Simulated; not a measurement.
# BIr (P-6m2): notebook

The runs below take BIr through single point, equation of state, with PBEsol.

Program: an electronic-structure code. These are calculated values, not measurements. Logs are shortened: lines on timing, memory, paths and dates and some standing lists are left out, and cuts for length are marked.

## 1. Starting point

Symmetry: P-6m2, No. 187, hexagonal system. Conventional cell: a = 3.042 Å, b = 3.042 Å, c = 2.703 Å, α = 90.00°, β = 90.00°, γ = 120.00°. Ir (site symmetry -6m2) has 6 B at 2.22 Å as nearest neighbours. B (site symmetry -6m2) has 6 Ir at 2.22 Å as nearest neighbours.

The cell comes from a database or a generator and needn't be the stable form of this composition.

## 2. Single point, PBEsol, 10.18 Å³/atom (volume scaled by 0.94)

Input file input.yaml:

```yaml
crystal:
  lattice:
    - [2.9800068156, 0.0, 0.0]
    - [-1.4900034078, 2.5807616057, 0.0]
    - [0.0, 0.0, 2.6477941271]
  atoms:
    - { symbol: Ir, position: [0.6666666667, 0.3333333333, 0.0] }
    - { symbol: B, position: [0.0, 0.0, 0.5] }
hamiltonian:
  xc: pbesol
  pseudopotentials: { kind: paw }
kpoints:
  mp_grid: { grid: [10, 10, 10] }
scf:
  occupations: { method: fermi_dirac, width: 0.05 }
output:
  forces: true
  stress: true
  eigenvalues: true
```

Potentials or basis: built-in PAW.

Command:

```console
dft run input.yaml --threads 2 --pin off --max-ram 5632MiB --backend cpu --events-out ev --progress --plain --runs-dir out
```

Log:

```text
Warning: RAYON_NUM_THREADS=2 ignored (pool sized by the plan → 2); use --threads N
Engine: dft, x86_64-unknown-linux-gnu
Pseudopotentials: kind: paw
Pseudopotential: Ir, paw, valence charge 17, recommended cutoff 420 eV (normal), Ir.paw
Pseudopotential: B, paw, valence charge 3, recommended cutoff 420 eV (normal), B.paw
Functional definition: PBEsol
  exchange = pbesol_x
  correlation = pbesol_c
Crystal: 2 atoms, lattice volume = 20.363 Å³
Basis set: ecut = 420 eV, 393 PW (Γ), exchange–correlation on 40×40×36 points (8 copies of the dense FFT grid, shifted against one another)
Bands: 14, of which v1, the nominal top of the filled ones, is band 10 counted from 1 (9 counted from 0)
Symmetry: 12 space group operations
Space group: P-6m2 (ITA 187), of the structure as read, at distance tolerance 2.7e-5 Å
k-points: 84 of 1000 (time reversal used)
Non-local potential: Ir, projectors of the file, l = 0: 3, l = 1: 2, l = 2: 2, l = 3: 1
Non-local potential: B, projectors of the file, l = 0: 2, l = 1: 2, l = 2: 1
PAW form: soft (Blöchl's): semilocal exchange-correlation on the pseudo side does not see the compensation charge
PAW frozen core: Ir, regenerated for the run's functional, and the local potential with it (the file was generated under x = pbe(κ = 0.804, μ = 0.2195149727645171), c = pbe(β = 0.06672455060314922))
PAW frozen core: B, regenerated for the run's functional, and the local potential with it (the file was generated under x = pbe(κ = 0.804, μ = 0.2195149727645171), c = pbe(β = 0.06672455060314922))
PAW one-centre angular grid: Ir, 590 points (default); XC on 64 Gauss nodes
PAW one-centre angular grid: B, 110 points (default); XC on 64 Gauss nodes
Initial density: superposition of atomic densities (neutral atoms: chi_scale 0, normalization atom), corrected by the library's trained network
Initial wavefunctions: pseudopotential atomic-orbital guess
Functional: x = pbesol(κ = 0.804, μ = 0.12345679012345678), c = pbesol(β = 0.046)
SCF iter   1: F=—  HF=-11952.077918 eV  |F-HF|=—  |Δ(HF+E_count)|=         —  Δρ=9.22e-3  dr2=6.61e-3  ethr=1.77e-3  ⟨swp⟩=5.5  Hψ=5748  notcnv=0
preconditioner: auto → none  [metal: Δε(μ)=0.067 eV  Ē_g=11.204 eV  σ=0.050 eV  W_gap=0.31  n_scr=8 (ndim 8)  ℏωp=28.5 eV  f_vac=0.000  D(μ)=1.09/eV (n_scr^D=8)  sad-step TF]
SCF iter   2: F=—  HF=-11952.077885 eV  |F-HF|=—  |Δ(HF+E_count)|=   3.35e-5  Δρ=5.47e-3  dr2=2.90e-3  ethr=3.30e-5  ⟨swp⟩=1.2  Hψ=1876  notcnv=0
SCF iter   3: F=—  HF=-11952.077485 eV  |F-HF|=—  |Δ(HF+E_count)|=   4.00e-4  Δρ=3.68e-4  dr2=1.60e-5  ethr=1.45e-5  ⟨swp⟩=2.2  Hψ=1603  notcnv=0
SCF iter   4: F=—  HF=-11952.077474 eV  |F-HF|=—  |Δ(HF+E_count)|=   1.06e-5  Δρ=1.19e-4  dr2=2.28e-6  ethr=7.99e-8  ⟨swp⟩=2.1  Hψ=1927  notcnv=0
iter 5 did not close the SCF: its close was put off for the readings that it lacked (scf_convergence_deferred on its scf_iter line)
SCF iter   5: F=-11952.077474 eV  HF=-11952.077474 eV  |F-HF|=8.09e-9  |Δ(HF+E_count)|=   4.99e-7  Δρ=1.41e-5  dr2=2.22e-8  ethr=1.14e-8  ⟨swp⟩=2.5  Hψ=1744  notcnv=0
SCF iter   6: F=-11952.077474 eV  HF=-11952.077474 eV  |F-HF|=1.47e-10  |Δ(HF+E_count)|=  8.48e-10  Δρ=1.53e-6  dr2=3.60e-10  ethr=1.11e-10  ⟨swp⟩=2.1  Hψ=4119  notcnv=0
SCF 1 converged in 6 iterations: F = -11952.077474 eV  dr2 = 3.60e-10
SCF converged after 6 iterations
Free energy (F): -11952.077474 eV
Harris-Foulkes:  -11952.077474 eV  (|F-HF|=1.47e-10)
Internal energy: -11952.068798 eV  (E = F + TS)
E sigma→0 (E₀):  -11952.073136 eV
Entropy (-TS):   -0.008676 eV (-4.338 meV/atom)
Fermi energy:    21.849823 eV
--- Per-component energies (eV) ---
  E_band       = -114.860218
  E_kinetic    = 675.636308
  E_local      = -1336.385044  (includes V_loc(G=0)·N_el)
  E_nonlocal   = 87.698560
  E_hartree    = 518.051494
  E_xc         = -300.135649
  E_vxc        = -339.986880  (∫ρ·V_xc dr)
  E_paw        = -9164.712369  (= ΣΔE_a)
  E_vpaw       = -237.926377  (= ΣTr[D̂ρ^β])
  E_aug_tail   = 0.000039  (compensation charges beyond the density's cutoff)
  E_ewald      = -2432.502132
  E_core_change = 0.279996  (= ΣΔE_core)
  E_smearing   = -0.008676  (= −TS)
  E_closure    = 0.000000  (closes the sum)
  Σ components = -11952.077474   (vs F -11952.077474, Δ=0.00e0)
--- Forces (eV/Å), atoms counted from 1 ---
  atom   1  Ir     0.00000000    -0.00000000     0.00000000
  atom   2  B      0.00000000    -0.00000000     0.00000000
  max |Σ_I F_I| component: 8.10e-17 eV/Å
--- Stress (GPa, compression-positive) ---
       13.865674      -0.000000       0.000000
       -0.000000      13.865674       0.000000
        0.000000       0.000000      22.166395
  P = ⅓ Tr σ = 16.6326 GPa (166.326 kbar)
--- Band table (eV; the first three rows and the last of 84) ---
  k-point 0: bands = ["-71.2173", "-28.0663", "-27.9442", "-27.9442", "7.9493", "14.8495", "16.3186", "16.3186", "20.7385", "20.7385", "24.5060", "27.7657", "27.7657", "29.9745"]
  k-point 1: bands = ["-71.2141", "-28.1235", "-27.9387", "-27.9387", "8.2173", "15.0172", "16.4283", "16.4283", "20.2456", "20.2456", "24.0069", "28.0372", "28.0372", "30.0819"]
  k-point 2: bands = ["-71.2059", "-28.2714", "-27.9244", "-27.9244", "8.9694", "15.3545", "16.7254", "16.7254", "19.2241", "19.2241", "23.0665", "28.1436", "28.1436", "30.3667"]
  k-point 83: bands = ["-71.1711", "-28.6034", "-28.0749", "-28.0276", "12.4550", "13.5228", "15.0980", "18.5042", "20.0995", "21.8650", "25.2192", "27.3037", "28.4839", "29.3456"]
```

It took 1.8 s on 2 threads of Intel Xeon at 2.70GHz, shared host; peak memory 0.33 GiB.

Results:

- Free energy: -11952.0775 eV
- Pressure: 16.6 GPa
- Band gap on the k mesh: none (metal or under the smearing width)

Caveat: the PAW data sets come from PBE, with cores solved anew for the run's functional, which leaves a small shift of forces and pressure.

## 3. Single point, PBEsol, 10.40 Å³/atom (volume scaled by 0.96)

Edit input.yaml of step 2 so:

```diff
@@ -2,5 +2,5 @@
   lattice:
-    - [2.9800068156, 0.0, 0.0]
-    - [-1.4900034078, 2.5807616057, 0.0]
-    - [0.0, 0.0, 2.6477941271]
+    - [3.0009934705, 0.0, 0.0]
+    - [-1.5004967353, 2.598936582, 0.0]
+    - [0.0, 0.0, 2.666441179]
   atoms:
```

Potentials or basis: built-in PAW.

Command:

```console
dft run input.yaml --threads 2 --pin off --max-ram 5632MiB --backend cpu --events-out ev --progress --plain --runs-dir out
```

Wall time 1.5 s (2 threads of Intel Xeon at 2.70GHz, shared host); peak memory 0.33 GiB.

Results (log left out):

| Quantity | Value |
| --- | --- |
| Free energy | -11952.1112 eV |
| Pressure | 8.4 GPa |
| Band gap on the k mesh | none (metal or under the smearing width) |

Caveat: the PAW data sets come from PBE, with cores solved anew for the run's functional, which leaves a small shift of forces and pressure.

## 4. Single point, PBEsol, 10.61 Å³/atom (volume scaled by 0.98)

Edit input.yaml of step 3 so:

```diff
@@ -2,5 +2,5 @@
   lattice:
-    - [3.0009934705, 0.0, 0.0]
-    - [-1.5004967353, 2.598936582, 0.0]
-    - [0.0, 0.0, 2.666441179]
+    - [3.0216906313, 0.0, 0.0]
+    - [-1.5108453156, 2.616860849, 0.0]
+    - [0.0, 0.0, 2.6848310096]
   atoms:
```

Command:

```console
dft run input.yaml --threads 2 --pin off --max-ram 5632MiB --backend cpu --events-out ev --progress --plain --runs-dir out
```

Run time: 2.1 s. Hardware: 2 threads of Intel Xeon at 2.70GHz, shared host; peak memory 0.33 GiB.

It converged, with:

* Free energy: -11952.1239 eV
* Pressure: 1.1 GPa
* Band gap on the k mesh: none (metal or under the smearing width)

Caveat: the PAW data sets come from PBE, with cores solved anew for the run's functional, which leaves a small shift of forces and pressure.

## 5. Single point, PBEsol, 10.83 Å³/atom

Edit input.yaml of step 4 so:

```diff
@@ -2,5 +2,5 @@
   lattice:
-    - [3.0216906313, 0.0, 0.0]
-    - [-1.5108453156, 2.616860849, 0.0]
-    - [0.0, 0.0, 2.6848310096]
+    - [3.0421080792, 0.0, 0.0]
+    - [-1.5210540396, 2.6345428776, 0.0]
+    - [0.0, 0.0, 2.70297231]
   atoms:
```

Command:

```console
dft run input.yaml --threads 2 --pin off --max-ram 5632MiB --backend cpu --events-out ev --progress --plain --runs-dir out
```

It took 1.4 s on 2 threads of Intel Xeon at 2.70GHz, shared host; peak memory 0.33 GiB.

Results (log left out):

```
Free energy            : -11952.1178 eV
Pressure               : -5.5 GPa
Band gap on the k mesh : none (metal or under the smearing width)
```

Caveat: the PAW data sets come from PBE, with cores solved anew for the run's functional, which leaves a small shift of forces and pressure.

## 6. Single point, PBEsol, 11.05 Å³/atom (volume scaled by 1.02)

Edit input.yaml of step 5 so:

```diff
@@ -2,5 +2,5 @@
   lattice:
-    - [3.0421080792, 0.0, 0.0]
-    - [-1.5210540396, 2.6345428776, 0.0]
-    - [0.0, 0.0, 2.70297231]
+    - [3.0622550775, 0.0, 0.0]
+    - [-1.5311275387, 2.6519906899, 0.0]
+    - [0.0, 0.0, 2.7208733106]
   atoms:
```

Potentials or basis: built-in PAW.

Command:

```console
dft run input.yaml --threads 2 --pin off --max-ram 5632MiB --backend cpu --events-out ev --progress --plain --runs-dir out
```

Wall time 1.5 s (2 threads of Intel Xeon at 2.70GHz, shared host); peak memory 0.33 GiB.

Results (log left out):

| Item | Value |
| --- | --- |
| Free energy | -11952.0949 eV |
| Pressure | -11.3 GPa |
| Band gap on the k mesh | none (metal or under the smearing width) |

Caveat: the PAW data sets come from PBE, with cores solved anew for the run's functional, which leaves a small shift of forces and pressure.

## 7. Single point, PBEsol, 11.26 Å³/atom (volume scaled by 1.04)

Edit input.yaml of step 6 so:

```diff
@@ -2,5 +2,5 @@
   lattice:
-    - [3.0622550775, 0.0, 0.0]
-    - [-1.5311275387, 2.6519906899, 0.0]
-    - [0.0, 0.0, 2.7208733106]
+    - [3.0821404079, 0.0, 0.0]
+    - [-1.5410702039, 2.6692118912, 0.0]
+    - [0.0, 0.0, 2.7385418141]
   atoms:
```

Command:

```console
dft run input.yaml --threads 2 --pin off --max-ram 5632MiB --backend cpu --events-out ev --progress --plain --runs-dir out
```

It took 2 s on 2 threads of Intel Xeon at 2.70GHz, shared host; peak memory 0.33 GiB.

Results (log left out):

* Free energy: -11952.0571 eV
* Pressure: -16.6 GPa
* Band gap on the k mesh: none (metal or under the smearing width)

Caveat: the PAW data sets come from PBE, with cores solved anew for the run's functional, which leaves a small shift of forces and pressure.

## 8. Single point, PBEsol, 11.48 Å³/atom (volume scaled by 1.06)

Edit input.yaml of step 7 so:

```diff
@@ -2,5 +2,5 @@
   lattice:
-    - [3.0821404079, 0.0, 0.0]
-    - [-1.5410702039, 2.6692118912, 0.0]
-    - [0.0, 0.0, 2.7385418141]
+    - [3.1017724047, 0.0, 0.0]
+    - [-1.5508862024, 2.6862136992, 0.0]
+    - [0.0, 0.0, 2.7559852259]
   atoms:
@@ -19 +19,5 @@
   eigenvalues: true
+  write_density: true
+  write_potential: true
+  elf: true
+  volumetric_format: npy
```

Command:

```console
dft run input.yaml --threads 2 --pin off --max-ram 5632MiB --backend cpu --events-out ev --progress --plain --runs-dir out
```

Run time: 2.4 s. Hardware: 2 threads of Intel Xeon at 2.70GHz, shared host; peak memory 0.34 GiB.

It converged, with:

| Quantity | Value |
| --- | --- |
| Free energy | -11952.0058 eV |
| Pressure | -21.3 GPa |
| Band gap on the k mesh | none (metal or under the smearing width) |

Caveat: the PAW data sets come from PBE, with cores solved anew for the run's functional, which leaves a small shift of forces and pressure.

## 9. Equation of state, PBEsol

Potentials or basis: built-in PAW.

No new run: the results of the series are fitted here.

What came out:

- Equilibrium volume: 10.65 Å³/atom
- Bulk modulus at fixed shape and positions: 335 GPa
- Pressure derivative of the bulk modulus: 4.5

Energy against volume, from the lowest point:
| volume (Å³/atom) | energy (meV/atom) |
| --- | --- |
| 10.182 | 23.19 |
| 10.398 | 6.35 |
| 10.615 | 0.00 |
| 10.832 | 3.03 |
| 11.048 | 14.46 |
| 11.265 | 33.40 |
| 11.481 | 59.05 |

Caveat: the cell was scaled at fixed shape and fractional positions, which overstates the stiffness of a crystal with free parameters, most of all of layers and chains. Spin-orbit coupling is left out, which matters for the levels of Ir.
